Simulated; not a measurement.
# TePb2Se: a listed cell, distorted in several ways

A set of self-consistent runs on TePb2Se under moves of single atoms, further strains and shifts, distortions that keep the symmetry, to map its energy surface near the listed cell.

Computed with an electronic-structure code (DFT PBE, scalar-relativistic, plane waves, PAW, unless a step's input says otherwise).

## 1. Starting point

It takes space group R-3m (No. 166, trigonal). The conventional cell has a = 4.494 Å, b = 4.494 Å, c = 22.005 Å, α = 90.00°, β = 90.00°, γ = 120.00°. Te (site symmetry -3m) is surrounded by 6 Pb at 3.25 Å. Pb (site symmetry 3m) is surrounded by 3 Se at 3.11 Å and 3 Te at 3.25 Å. Around Se (site symmetry -3m) lie 6 Pb at 3.11 Å.

Coordinates:

```cif
data_structure
_symmetry_space_group_name_H-M 'R-3m:H'
_symmetry_Int_Tables_number 166
_cell_length_a 4.4942
_cell_length_b 4.4942
_cell_length_c 22.0050
_cell_angle_alpha 90.000
_cell_angle_beta 90.000
_cell_angle_gamma 120.000
_cell_volume 384.91
loop_
_atom_site_label
_atom_site_type_symbol
_atom_site_symmetry_multiplicity
_atom_site_Wyckoff_symbol
_atom_site_fract_x
_atom_site_fract_y
_atom_site_fract_z
_atom_site_occupancy
Te1 Te 3 b 0.33333 0.66667 0.16667 1
Pb1 Pb 6 c 0.66667 0.33333 0.07803 1
Se1 Se 3 a 0.00000 0.00000 0.00000 1
```

The structure comes from the Materials Project (structure only).

## 2. A distortion that keeps the symmetry

The change: strain xx, yy, zz, yz, xz, xy = -0.8, -0.8, +0.7, +0.0, +0.0, +0.0 %; atoms moved by 0.06 Å root mean square, at most 0.08 Å.

Contents of input.yaml:

```yaml
crystal:
  lattice:
    - [2.229144769, 1.2869973324, 7.3864147813]
    - [-2.229144769, 1.2869973324, 7.3864147813]
    - [0.0, -2.5739946648, 7.3864147813]
  atoms:
    - { symbol: Te, position: [0.5, 0.5, 0.5] }
    - { symbol: Pb, position: [0.7485534416, 0.7485534416, 0.7485534416] }
    - { symbol: Pb, position: [0.2514465584, 0.2514465584, 0.2514465584] }
    - { symbol: Se, position: [0.0, 0.0, 0.0] }
basis:
  ecutwfc: 420
kpoints:
  mp_grid: { grid: [9, 9, 9] }
hamiltonian:
  xc: pbe
scf:
  occupations: { method: gaussian, width: 0.05 }
output:
  forces: true
  stress: true
  eigenvalues: true
```

On the command line:

```bash
dft run input.yaml --threads 1 --pin off --max-ram 1331MiB --backend cpu --events-out ev --progress --plain --runs-dir out
```

What it wrote (excerpt; [...] marks lines left out):

```text
Warning: RAYON_NUM_THREADS=1 ignored (pool sized by the plan → 1); use --threads N
[...]
Pseudopotentials: kind: paw
Pseudopotential: Te, paw, valence charge 16, recommended cutoff 420 eV (normal), Te.paw
Pseudopotential: Pb, paw, valence charge 14, recommended cutoff 420 eV (normal), Pb.paw
Pseudopotential: Se, paw, valence charge 16, recommended cutoff 420 eV (normal), Se.paw
Functional definition: PBE
[...]
Crystal: 4 atoms, lattice volume = 127.145 Å³
Basis set: ecut = 420 eV, 2479 PW (Γ), FFT grids on a1−a3, a2−a3, a3, exchange–correlation on 60×60×108 points (8 copies of the dense FFT grid, shifted against one another)
Bands: 36, of which v1, the nominal top of the filled ones, is band 30 counted from 1 (29 counted from 0)
Symmetry: 12 space group operations
Space group: R-3m (ITA 166), of the structure as read, at distance tolerance 5.0e-5 Å
k-points: 85 of 729
[...]
SCF iter   1: F=—  HF=-36263.718230 eV  |F-HF|=—  |Δ(HF+E_count)|=         —  Δρ=6.80e-4  dr2=1.64e-3  ethr=1.77e-3  ⟨swp⟩=8.6  Hψ=13520  notcnv=0
[...]
SCF iter   6: F=-36263.715266 eV  HF=-36263.715266 eV  |F-HF|=1.75e-8  |Δ(HF+E_count)|=   5.75e-7  Δρ=3.22e-6  dr2=1.30e-8  ethr=1.67e-10  ⟨swp⟩=5.7  Hψ=15091  notcnv=0
[...]
SCF converged after 6 iterations
Free energy (F): -36263.715266 eV
[...]
E sigma→0 (E₀):  -36263.715266 eV
Fermi energy:    8.921567 eV
[...]
--- Forces (eV/Å), atoms counted from 1 ---
  atom   1  Te    -0.00000000    -0.00000000     0.00000000
  atom   2  Pb    -0.00000000    -0.00000000    -0.58837195
  atom   3  Pb     0.00000000     0.00000000     0.58837195
  atom   4  Se    -0.00000000     0.00000000     0.00000000
[...]
--- Stress (GPa, compression-positive) ---
        1.511193       0.000000       0.000000
        0.000000       1.511193       0.000000
        0.000000       0.000000       1.089214
  P = ⅓ Tr σ = 1.3705 GPa (13.705 kbar)
--- Band table (eV; the first three rows and the last of 85) ---
[...]
```

Run time: 22 s. Hardware: 1 thread of an Arm CPU, shared host; peak memory 0.57 GiB.

## 3. A change within the space group

The change: strain xx, yy, zz, yz, xz, xy = -1.4, -1.4, +7.6, +0.0, +0.0, +0.0 %; atoms moved by 0.10 Å root mean square, at most 0.14 Å.

Contents of input.yaml:

```yaml
crystal:
  lattice:
    - [2.2149431027, 1.2787979966, 7.8901823379]
    - [-2.2149431027, 1.2787979966, 7.8901823379]
    - [0.0, -2.5575959932, 7.8901823379]
  atoms:
    - { symbol: Te, position: [0.5, 0.5, 0.5] }
    - { symbol: Pb, position: [0.7511241559, 0.7511241559, 0.7511241559] }
    - { symbol: Pb, position: [0.2488758441, 0.2488758441, 0.2488758441] }
    - { symbol: Se, position: [0.0, 0.0, 0.0] }
basis:
  ecutwfc: 420
kpoints:
  mp_grid: { grid: [9, 9, 9] }
hamiltonian:
  xc: pbe
scf:
  occupations: { method: gaussian, width: 0.05 }
output:
  forces: true
  stress: true
  eigenvalues: true
  populations: true
```

On the command line:

```bash
dft run input.yaml --threads 1 --pin off --max-ram 1331MiB --backend cpu --events-out ev --progress --plain --runs-dir out
```

What it wrote (excerpt; [...] marks lines left out):

```text
Warning: RAYON_NUM_THREADS=1 ignored (pool sized by the plan → 1); use --threads N
[...]
[... 5 set-up lines as earlier in the session ...]
[...]
Crystal: 4 atoms, lattice volume = 134.092 Å³
Basis set: ecut = 420 eV, 2631 PW (Γ), FFT grids on a1−a3, a2−a3, a3, exchange–correlation on 60×60×120 points (8 copies of the dense FFT grid, shifted against one another)
Bands: 36, of which v1, the nominal top of the filled ones, is band 30 counted from 1 (29 counted from 0)
[... 1 set-up line as earlier in the session ...]
Space group: R-3m (ITA 166), of the structure as read, at distance tolerance 5.1e-5 Å
k-points: 85 of 729
[...]
SCF converged after 6 iterations
Free energy (F): -36263.571032 eV
[...]
E sigma→0 (E₀):  -36263.571031 eV
Entropy (-TS):   -0.000000 eV (-0.000 meV/atom)
Fermi energy:    8.150439 eV
[...]
--- Forces (eV/Å), atoms counted from 1 ---
  atom   1  Te     0.00000000     0.00000000    -0.00000000
  atom   2  Pb    -0.00000000     0.00000000    -0.88518858
  atom   3  Pb     0.00000000    -0.00000000     0.88518858
  atom   4  Se     0.00000000     0.00000000     0.00000000
[...]
--- Stress (GPa, compression-positive) ---
        0.276214       0.000000      -0.000000
       -0.000000       0.276214       0.000000
        0.000000       0.000000      -2.802263
  P = ⅓ Tr σ = -0.7499 GPa (-7.499 kbar)
--- Band table (eV; the first three rows and the last of 85) ---
[...]
--- Löwdin populations: 4 sites ---
  site symbol       q [e]
     0     Te     16.1753
     1     Pb     13.6365
     2     Pb     13.6365
     3     Se     16.4492
  spilling = 0.001707 (of n_electrons = 60.000000)
```

Run time: 29 s. Hardware: 1 thread of an Arm CPU, shared host; peak memory 0.57 GiB.

Per atom:

| atom | Löwdin electrons |
| --- | --- |
| Te1 | 16.18 |
| Pb2 | 13.64 |
| Pb3 | 13.64 |
| Se4 | 16.45 |

## 4. A distortion that keeps the symmetry

The change: strain xx, yy, zz, yz, xz, xy = -1.8, -1.8, -3.3, +0.0, +0.0, +0.0 %; atoms moved by 0.15 Å root mean square, at most 0.21 Å.

Contents of input.yaml:

```yaml
crystal:
  lattice:
    - [2.2070333139, 1.2742312779, 7.0941885224]
    - [-2.2070333139, 1.2742312779, 7.0941885224]
    - [0.0, -2.5484625558, 7.0941885224]
  atoms:
    - { symbol: Te, position: [0.5, 0.5, 0.5] }
    - { symbol: Pb, position: [0.7350571911, 0.7350571911, 0.7350571911] }
    - { symbol: Pb, position: [0.2649428089, 0.2649428089, 0.2649428089] }
    - { symbol: Se, position: [0.0, 0.0, 0.0] }
basis:
  ecutwfc: 420
kpoints:
  mp_grid: { grid: [9, 9, 9] }
hamiltonian:
  xc: pbe
scf:
  occupations: { method: gaussian, width: 0.05 }
output:
  forces: true
  stress: true
  eigenvalues: true
```

On the command line:

```bash
dft run input.yaml --threads 1 --pin off --max-ram 1331MiB --backend cpu --events-out ev --progress --plain --runs-dir out
```

What it wrote (excerpt; [...] marks lines left out):

```text
Warning: RAYON_NUM_THREADS=1 ignored (pool sized by the plan → 1); use --threads N
[...]
[... 5 set-up lines as earlier in the session ...]
[...]
Crystal: 4 atoms, lattice volume = 119.705 Å³
Basis set: ecut = 420 eV, 2363 PW (Γ), FFT grids on a1−a3, a2−a3, a3, exchange–correlation on 60×60×108 points (8 copies of the dense FFT grid, shifted against one another)
Bands: 36, of which v1, the nominal top of the filled ones, is band 30 counted from 1 (29 counted from 0)
[... 1 set-up line as earlier in the session ...]
Space group: R-3m (ITA 166), of the structure as read, at distance tolerance 4.9e-5 Å
k-points: 85 of 729
[...]
SCF iter   1: F=—  HF=-36263.347486 eV  |F-HF|=—  |Δ(HF+E_count)|=         —  Δρ=1.29e-3  dr2=4.72e-3  ethr=1.77e-3  ⟨swp⟩=8.4  Hψ=13499  notcnv=0
[...]
SCF iter   6: F=-36263.344493 eV  HF=-36263.344493 eV  |F-HF|=2.90e-8  |Δ(HF+E_count)|=   1.27e-6  Δρ=7.22e-6  dr2=6.99e-8  ethr=1.67e-10  ⟨swp⟩=6.6  Hψ=15143  notcnv=0
[...]
SCF converged after 6 iterations
Free energy (F): -36263.344493 eV
[...]
E sigma→0 (E₀):  -36263.344493 eV
Fermi energy:    9.557759 eV
[...]
--- Forces (eV/Å), atoms counted from 1 ---
  atom   1  Te    -0.00000000     0.00000000     0.00000000
  atom   2  Pb     0.00000000     0.00000000     1.46362321
  atom   3  Pb    -0.00000000    -0.00000000    -1.46362321
  atom   4  Se     0.00000000     0.00000000    -0.00000000
[...]
--- Stress (GPa, compression-positive) ---
        5.513514       0.000000       0.000000
        0.000000       5.513514       0.000000
        0.000000       0.000000       3.833234
  P = ⅓ Tr σ = 4.9534 GPa (49.534 kbar)
--- Band table (eV; the first three rows and the last of 85) ---
[...]
```

Run time: 21 s. Hardware: 1 thread of an Arm CPU, shared host; peak memory 0.55 GiB.

## 5. One atom moved

What differs from the listed cell: atom 1 (Te) moved by 0.15 Å.

Contents of input.yaml:

```yaml
crystal:
  lattice:
    - [2.2470990907, 1.2973632649, 7.3349964561]
    - [-2.2470990907, 1.2973632649, 7.3349964561]
    - [0.0, -2.5947265298, 7.3349964561]
  atoms:
    - { symbol: Te, position: [0.5333763652, 0.4666236348, 0.5] }
    - { symbol: Pb, position: [0.74469737, 0.74469737, 0.74469737] }
    - { symbol: Pb, position: [0.25530263, 0.25530263, 0.25530263] }
    - { symbol: Se, position: [0.0, 0.0, 0.0] }
basis:
  ecutwfc: 420
kpoints:
  mp_grid: { grid: [9, 9, 9] }
hamiltonian:
  xc: pbe
scf:
  occupations: { method: gaussian, width: 0.05 }
output:
  forces: true
  stress: true
  eigenvalues: true
```

On the command line:

```bash
dft run input.yaml --threads 1 --pin off --max-ram 1331MiB --backend cpu --events-out ev --progress --plain --runs-dir out
```

What it wrote (excerpt; [...] marks lines left out):

```text
Warning: RAYON_NUM_THREADS=1 ignored (pool sized by the plan → 1); use --threads N
[...]
[... 5 set-up lines as earlier in the session ...]
[...]
Crystal: 4 atoms, lattice volume = 128.302 Å³
Basis set: ecut = 420 eV, 2491 PW (Γ), FFT grids on a1−a3, a2−a3, a3, exchange–correlation on 64×64×108 points (8 copies of the dense FFT grid, shifted against one another)
Bands: 36, of which v1, the nominal top of the filled ones, is band 30 counted from 1 (29 counted from 0)
Symmetry: 2 space group operations
Space group: C2 (ITA 5), of the structure as read, at distance tolerance 5.0e-5 Å
k-points: 205 of 729 (time reversal used)
[...]
SCF iter   1: F=—  HF=-36263.750257 eV  |F-HF|=—  |Δ(HF+E_count)|=         —  Δρ=7.98e-4  dr2=1.86e-3  ethr=1.77e-3  ⟨swp⟩=8.7  Hψ=32897  notcnv=0
[...]
SCF iter   6: F=-36263.747302 eV  HF=-36263.747302 eV  |F-HF|=4.24e-8  |Δ(HF+E_count)|=   8.93e-7  Δρ=4.61e-6  dr2=3.40e-8  ethr=1.67e-10  ⟨swp⟩=5.8  Hψ=36288  notcnv=0
[...]
SCF converged after 6 iterations
Free energy (F): -36263.747302 eV
[...]
E sigma→0 (E₀):  -36263.747302 eV
Fermi energy:    8.711845 eV
[...]
--- Forces (eV/Å), atoms counted from 1 ---
  atom   1  Te    -0.36749149     0.00000000     0.00000000
  atom   2  Pb     0.04747039    -0.02619065    -0.05496760
  atom   3  Pb     0.04747039     0.02619065     0.05496760
  atom   4  Se     0.27254220     0.00000000     0.00000000
[...]
--- Stress (GPa, compression-positive) ---
        0.961341       0.000000       0.000000
        0.000000       0.803998       0.153714
        0.000000       0.153714       0.979329
  P = ⅓ Tr σ = 0.9149 GPa (9.149 kbar)
--- Band table (eV; the first three rows and the last of 205) ---
[...]
```

It took 91 s on 1 thread of an Arm CPU, shared host; peak memory 0.86 GiB.

Sizes of the forces (eV/Å): Te1 0.37, Pb2 0.08, Pb3 0.08, Se4 0.27.

## 6. All points side by side

```
step                                  case  energy (meV/atom)  pressure (GPa)  largest force (eV/Å)  gap on the mesh (eV)
   2  a distortion that keeps the symmetry               +0.0             1.4                  0.59                  0.59
   3       a change within the space group              +36.1            -0.7                  0.89                  0.25
   4  a distortion that keeps the symmetry              +92.7             5.0                  1.46                  0.51
   5                        one atom moved               -8.0             0.9                  0.37                  0.66
```

Energies are counted from step 2, with the smearing taken to zero. 

In words: Among the distorted cells of the listed formula and level the largest force, 1.46 eV/Å, comes in step 4, shared by 2 atoms. The pressure is 5.0 GPa in the smallest cell and -0.7 GPa in the largest; between them shape and moved atoms count too. Among the distorted cells of the listed formula and level the gap runs from 0.25 eV to 0.66 eV. Spin-orbit coupling is left out, which matters for the bands of Pb, Te.

The gaps are Kohn-Sham values of a semilocal functional, not quasiparticle or optical gaps. Such gaps usually fall short of the measured ones; spin-orbit coupling, left out here, narrows gaps with Pb, Te, so the two errors partly cancel.
